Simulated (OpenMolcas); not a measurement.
# Er³⁺ among point charges: CASSCF levels and susceptibility, part 2 of 2

Aim: the splitting of the states of Er³⁺ in the field of 6 point charges, its lowest levels with spin-orbit coupling and its magnetic susceptibility.

OpenMolcas 26.06; ANO-RCC-VTZP, DKH2, active space 11 electrons in 7 orbitals (4f), orbitals: highest spin of each parity. Surroundings: 6 point charges of -1 e arranged as a tetragonal octahedron (D4h), 2.76 Å from the ion, with the axial distance 2.456 Å.

## 5. State interaction with spin-orbit coupling

a.inp

```
&RASSI
NrOfJobIphs=2 30 63
1 2 3 4 5 6 7 8 9 10 11 12 13 14 15 16 17 18 19 20 21 22 23 24 25 26 27
28 29 30
1 2 3 4 5 6 7 8 9 10 11 12 13 14 15 16 17 18 19 20 21 22 23 24 25 26 27
28 29 30 31 32 33 34 35 36 37 38 39 40 41 42 43 44 45 46 47 48 49 50 51
52 53 54 55 56 57 58 59 60 61 62 63
IphNames
JOB001
JOB002
EJob
SpinOrbit
DIPRint=1.0
SOCoupling=1000.0
Subsets=2
Property=9
'ANGMOM' 1 'ANGMOM' 2 'ANGMOM' 3 'MLTPL  1' 1 'MLTPL  1' 2 'MLTPL  1' 3
'AMFI' 1 'AMFI' 2 'AMFI' 3
SOProperty=3
'ANGMOM' 1 'ANGMOM' 2 'ANGMOM' 3
```

What it wrote:

```text
SPIN-FREE ENERGIES:
  (Shifted by EMIN (a.u.) =     -13076.5535464942)

 SF State       Relative EMIN(au)   Rel lowest level(eV)    D:o, cm**(-1)      L_eff

     1             0.0000000000        0.0000000000              0.0000         6.0
     2             0.0000100484        0.0002734314              2.2054         6.0
     3             0.0000100484        0.0002734314              2.2054         6.0
     4             0.0000283755        0.0007721373              6.2277         6.0
     5             0.0001551012        0.0042205177             34.0408         6.0
     6             0.0002089523        0.0056858807             45.8597         6.0
     7             0.0002089523        0.0056858807             45.8597         6.0
     8             0.0002231646        0.0060726173             48.9790         6.0
     9             0.0002350334        0.0063955842             51.5839         6.0
    10             0.0003617272        0.0098430973             79.3899         6.0
    11             0.0003617272        0.0098430973             79.3899         6.0
    12             0.0009925009        0.0270073252            217.8288         6.0
    13             0.0009925099        0.0270075689            217.8307         6.0
    31             0.0821725667        2.2360294520          18034.7938         5.0
    32             0.0821725667        2.2360294520          18034.7938         5.0
    33             0.0822828259        2.2390297563          18058.9929         5.0
    34             0.0822860808        2.2391183269          18059.7072         5.0
    35             0.0823479121        2.2408008439          18073.2777         5.0
    36             0.0823479121        2.2408008439          18073.2777         5.0
    37             0.0823636403        2.2412288293          18076.7296         5.0
    38             0.0823873632        2.2418743620          18081.9362         5.0
    39             0.0823904167        2.2419574528          18082.6063         5.0
    40             0.0823904167        2.2419574528          18082.6063         5.0
    41             0.0823941253        2.2420583675          18083.4203         5.0
    14             0.0832018916        2.2640388076          18260.7045         3.0
    15             0.0832018916        2.2640388076          18260.7045         3.0
    16             0.0833232499        2.2673411355          18287.3395         3.0
    17             0.0835354690        2.2731159122          18333.9163         3.0
    18             0.0836700679        2.2767785342          18363.4573         0.0
    19             0.0840282317        2.2865246677          18442.0652         3.0
    20             0.0840282317        2.2865246677          18442.0652         3.0
    21             0.0843308201        2.2947585177          18508.4757         3.0
    42             0.1089584185        2.9649096118          23913.6087         4.0
    43             0.1089600817        2.9649548678          23913.9738         4.0
    44             0.1094526639        2.9783587123          24022.0831         4.0
    45             0.1094526639        2.9783587123          24022.0831         4.0
    46             0.1096500222        2.9837291048          24065.3982         4.0
    47             0.1097275920        2.9858398870          24082.4228         4.0
    48             0.1097982608        2.9877628835          24097.9328         4.0
    49             0.1097982608        2.9877628835          24097.9328         4.0
Eigenvalues of complex Hamiltonian:
   -----------------------------------
  (Shifted by EMIN (a.u.) =     -13076.5535464942)

 SO State       Relative EMIN(au)   Rel lowest level(eV)    D:o, cm**(-1)     J-value

     1            -0.0366094800        0.0000000000              0.0000         7.2
     2            -0.0366094800        0.0000000000              0.0000         7.2
     3            -0.0365942877        0.0004134047              3.3343         7.2
     4            -0.0365942877        0.0004134047              3.3343         7.2
     5            -0.0364442944        0.0044949290             36.2540         6.5
     6            -0.0364442944        0.0044949290             36.2540         6.5
     7            -0.0364300541        0.0048824268             39.3794         7.1
     8            -0.0364300541        0.0048824268             39.3794         7.1
     9            -0.0363716382        0.0064720067             52.2003         6.7
    10            -0.0363716382        0.0064720067             52.2003         6.7
    11            -0.0363097040        0.0081573217             65.7932         5.5
    12            -0.0363097040        0.0081573217             65.7932         5.5
    13            -0.0360724118        0.0146143701            117.8728         4.2
    14            -0.0360724118        0.0146143701            117.8728         4.2
    15            -0.0355453968        0.0289551803            233.5393         2.3
    16            -0.0355453968        0.0289551803            233.5393         2.3
    17            -0.0066145605        0.8162033396           6583.1239         6.2
    18            -0.0066145605        0.8162033396           6583.1239         6.2
    19            -0.0065996977        0.8166077776           6586.3859         6.2
    20            -0.0065996977        0.8166077776           6586.3859         6.2
    21            -0.0064882177        0.8196413047           6610.8530         6.2
    22            -0.0064882177        0.8196413047           6610.8530         6.2
    23            -0.0064818607        0.8198142849           6612.2481         5.7
    24            -0.0064818607        0.8198142849           6612.2481         5.7
    25            -0.0064042931        0.8219250086           6629.2723         5.1
    26            -0.0064042931        0.8219250086           6629.2723         5.1
    27            -0.0062086559        0.8272485686           6672.2097         3.8
    28            -0.0062086559        0.8272485686           6672.2097         3.8
    29            -0.0057723374        0.8391213975           6767.9705         2.1
    30            -0.0057723374        0.8391213975           6767.9705         2.1
    31             0.0119785381        1.3221473271          10663.8374         5.2
    32             0.0119785381        1.3221473271          10663.8374         5.2
    33             0.0119921713        1.3225183055          10666.8295         5.4
    34             0.0119921713        1.3225183055          10666.8295         5.4
    35             0.0120623059        1.3244267671          10682.2223         5.1
    36             0.0120623059        1.3244267671          10682.2223         5.1
    37             0.0121118311        1.3257744147          10693.0918         4.5
    38             0.0121118311        1.3257744147          10693.0918         4.5
    39             0.0122600229        1.3298069191          10725.6161         3.5
    40             0.0122600229        1.3298069191          10725.6161         3.5
    41             0.0126003858        1.3390686659          10800.3172         1.9
Weights of the five most important spin-orbit-free states for each spin-orbit state.

 SO State  Total energy (au)           Spin-free states, spin, and weights
 -------------------------------------------------------------------------------------------------------
    1        -0.036609       1 1.5  0.3743    3 1.5  0.2296    2 1.5  0.2296    4 1.5  0.1013    7 1.5  0.0145
    2        -0.036609       1 1.5  0.3743    2 1.5  0.2296    3 1.5  0.2296    4 1.5  0.1013    7 1.5  0.0145
    3        -0.036594       4 1.5  0.3321    2 1.5  0.2390    3 1.5  0.2390    1 1.5  0.1420    9 1.5  0.0115
    4        -0.036594       4 1.5  0.3321    2 1.5  0.2390    3 1.5  0.2390    1 1.5  0.1420    9 1.5  0.0115
    5        -0.036444       5 1.5  0.2444    7 1.5  0.1533    6 1.5  0.1533    8 1.5  0.1194    3 1.5  0.0933
    6        -0.036444       5 1.5  0.2444    7 1.5  0.1533    6 1.5  0.1533    8 1.5  0.1194    3 1.5  0.0933
    7        -0.036430       8 1.5  0.3608    6 1.5  0.2185    7 1.5  0.2185    4 1.5  0.0649    5 1.5  0.0432
    8        -0.036430       8 1.5  0.3608    6 1.5  0.2185    7 1.5  0.2185    4 1.5  0.0649    5 1.5  0.0432
    9        -0.036372       9 1.5  0.3247    7 1.5  0.1981    6 1.5  0.1981    8 1.5  0.0909   10 1.5  0.0404
   10        -0.036372       9 1.5  0.3247    7 1.5  0.1981    6 1.5  0.1981    8 1.5  0.0909   10 1.5  0.0404
   11        -0.036310       5 1.5  0.2767    9 1.5  0.2411   11 1.5  0.1668   10 1.5  0.1668    4 1.5  0.0693
   12        -0.036310       5 1.5  0.2767    9 1.5  0.2411   11 1.5  0.1668   10 1.5  0.1668    4 1.5  0.0693
```

Time for these steps: 32 s (1 thread, shared host).

Spin-free states, with their symmetry labels:

| state | degeneracy | E (cm-1) | free-ion L (%) |
| --- | --- | --- | --- |
| 4B2 | 1 | 0 | I (100) |
| 4E | 2 | 2 | I (100) |
| 4A1 | 1 | 6 | I (100) |
| 4A2 | 1 | 34 | I (100) |
| 4E | 2 | 46 | I (100) |
| 4B1 | 1 | 49 | I (100) |
| 4A1 | 1 | 52 | I (100) |
| 4E | 2 | 79 | I (100) |
| quartet | 2 | 218 | I (100) |
| 2E | 2 | 18035 | H (100) |
| 2A2 | 1 | 18059 | H (100) |
| 2A1 | 1 | 18060 | H (100) |
| 2E | 2 | 18073 | H (100) |
| 2B2 | 1 | 18077 | H (100) |
| 2A2 | 1 | 18082 | H (100) |
| 2E | 2 | 18083 | H (100) |
| 2B1 | 1 | 18083 | H (100) |
| 4E | 2 | 18261 | F (100) |
| 4B1 | 1 | 18287 | F (100) |
| 4B2 | 1 | 18334 | F (100) |
| 4A1 | 1 | 18363 | S (100) |
| 4E | 2 | 18442 | F (100) |
| 4A2 | 1 | 18508 | F (100) |
| doublet | 2 | 23914 | G (100) |

With spin-orbit coupling:

```tsv
E (cm-1)	Degeneracy	Label	2S+1	J	abs mJ (%)	g
0.0	2	E3/2	4	7.50	3/2 (52)	0.84 9.20 9.20
3.3	2	E1/2	4	7.50	1/2 (64)	0.64 8.66 8.66
36.3	2	E1/2	4	7.50	7/2 (51)	0.46 7.32 7.32
39.4	2	E3/2	4	7.50	5/2 (52)	0.82 8.80 8.80
52.2	2	E1/2	4	7.50	9/2 (48)	3.78 8.24 8.24
65.8	2	E3/2	4	7.50	11/2 (93)	0.36 0.36 12.42
117.9	2	E3/2	4	7.50	13/2 (100)	0.03 0.03 15.56
233.5	2	E1/2	4	7.50	15/2 (100)	0.00 0.00 17.96
6583	2	E3/2	4	6.50	3/2 (54)	0.72 7.39 7.39
6586	2	E1/2	4	6.50	1/2 (69)	1.00 6.61 6.61
6611	2	E3/2	4	6.50	5/2 (54)	1.44 7.37 7.37
6612	2	E1/2	4	6.50	7/2 (70)	1.57 1.57 4.30
6629	2	E1/2	4	6.50	9/2 (87)	2.71 2.71 8.62
6672	2	E3/2	4	6.50	11/2 (99)	0.01 0.01 12.14
6768	2	E3/2	4	6.50	13/2 (100)	0.00 0.00 14.37
10664	2	E3/2	4	5.50	3/2 (63)	0.08 5.34 5.34
10667	2	E1/2	4	5.50	1/2 (91)	0.38 5.56 5.56
10682	2	E3/2	4	5.50	5/2 (63)	2.03 5.33 5.33
10693	2	E1/2	4	5.50	7/2 (92)	0.11 0.11 6.20
10726	2	E1/2	4	5.50	9/2 (99)	0.21 0.21 8.76
10800	2	E3/2	4	5.50	11/2 (100)	0.00 0.00 10.74
13438	2	E3/2	4	4.50	3/2 (53)	0.62 3.60 3.60
13447	2	E1/2	4	4.50	1/2 (85)	0.12 3.40 3.40
13465	2	E3/2	4	4.50	5/2 (53)	0.96 3.60 3.60
```

The table of states holds 24 of 66 computed; the rest, higher up, is left out. Principal g values are given for doublets only; a zero marks a field direction without first-order Zeeman splitting.

Powder χT (cm³ K/mol): 8.78 at 2 K, 9.99 at 5 K, 10.46 at 10 K, 10.89 at 20 K, 11.26 at 50 K, 11.37 at 100 K, 11.40 at 150 K, 11.41 at 200 K, 11.42 at 250 K, 11.43 at 300 K.

Stevens parameters of the J = 15/2 multiplet, 234 cm⁻¹ wide (cm⁻¹): B20 = 1.140e+00, B40 = 2.451e-03, B44 = 9.011e-03, B60 = 5.482e-06, B64 = -2.415e-05.

## 6. Summary of results

This closing draws on all 2 parts.

| quantity | value |
| --- | --- |
| method | CASSCF |
| spin-free ground state | 4B2, 1-fold in its orbital part |
| first state of the same spin within the active space | 4E at 2.21 cm⁻¹ |
| lowest level | 2-fold E3/2, g = 0.84, 9.20, 9.20 |
| next level | 3.3 cm⁻¹ |
| χT at 300 K | 11.43 cm³ K/mol |
| effective moment at 300 K | 9.56 μB |

What this shows: The spin-free ground state (4B2) comes to 100 % from free-ion I terms and keeps the highest spin of the shell. The doublets rest on orbitals optimised for another spin in at least one step, which raises them against the optimised states. Not all states of the active space went into the spin-orbit step. High states of lower spin are left out of the spin-orbit mixing, and CASSCF puts spin-flip levels too high. Point charges carry no covalency, so the field is a model and not that of real ligands.

The OpenMolcas run behind this took 32 s of wall time on one thread (processor not recorded).
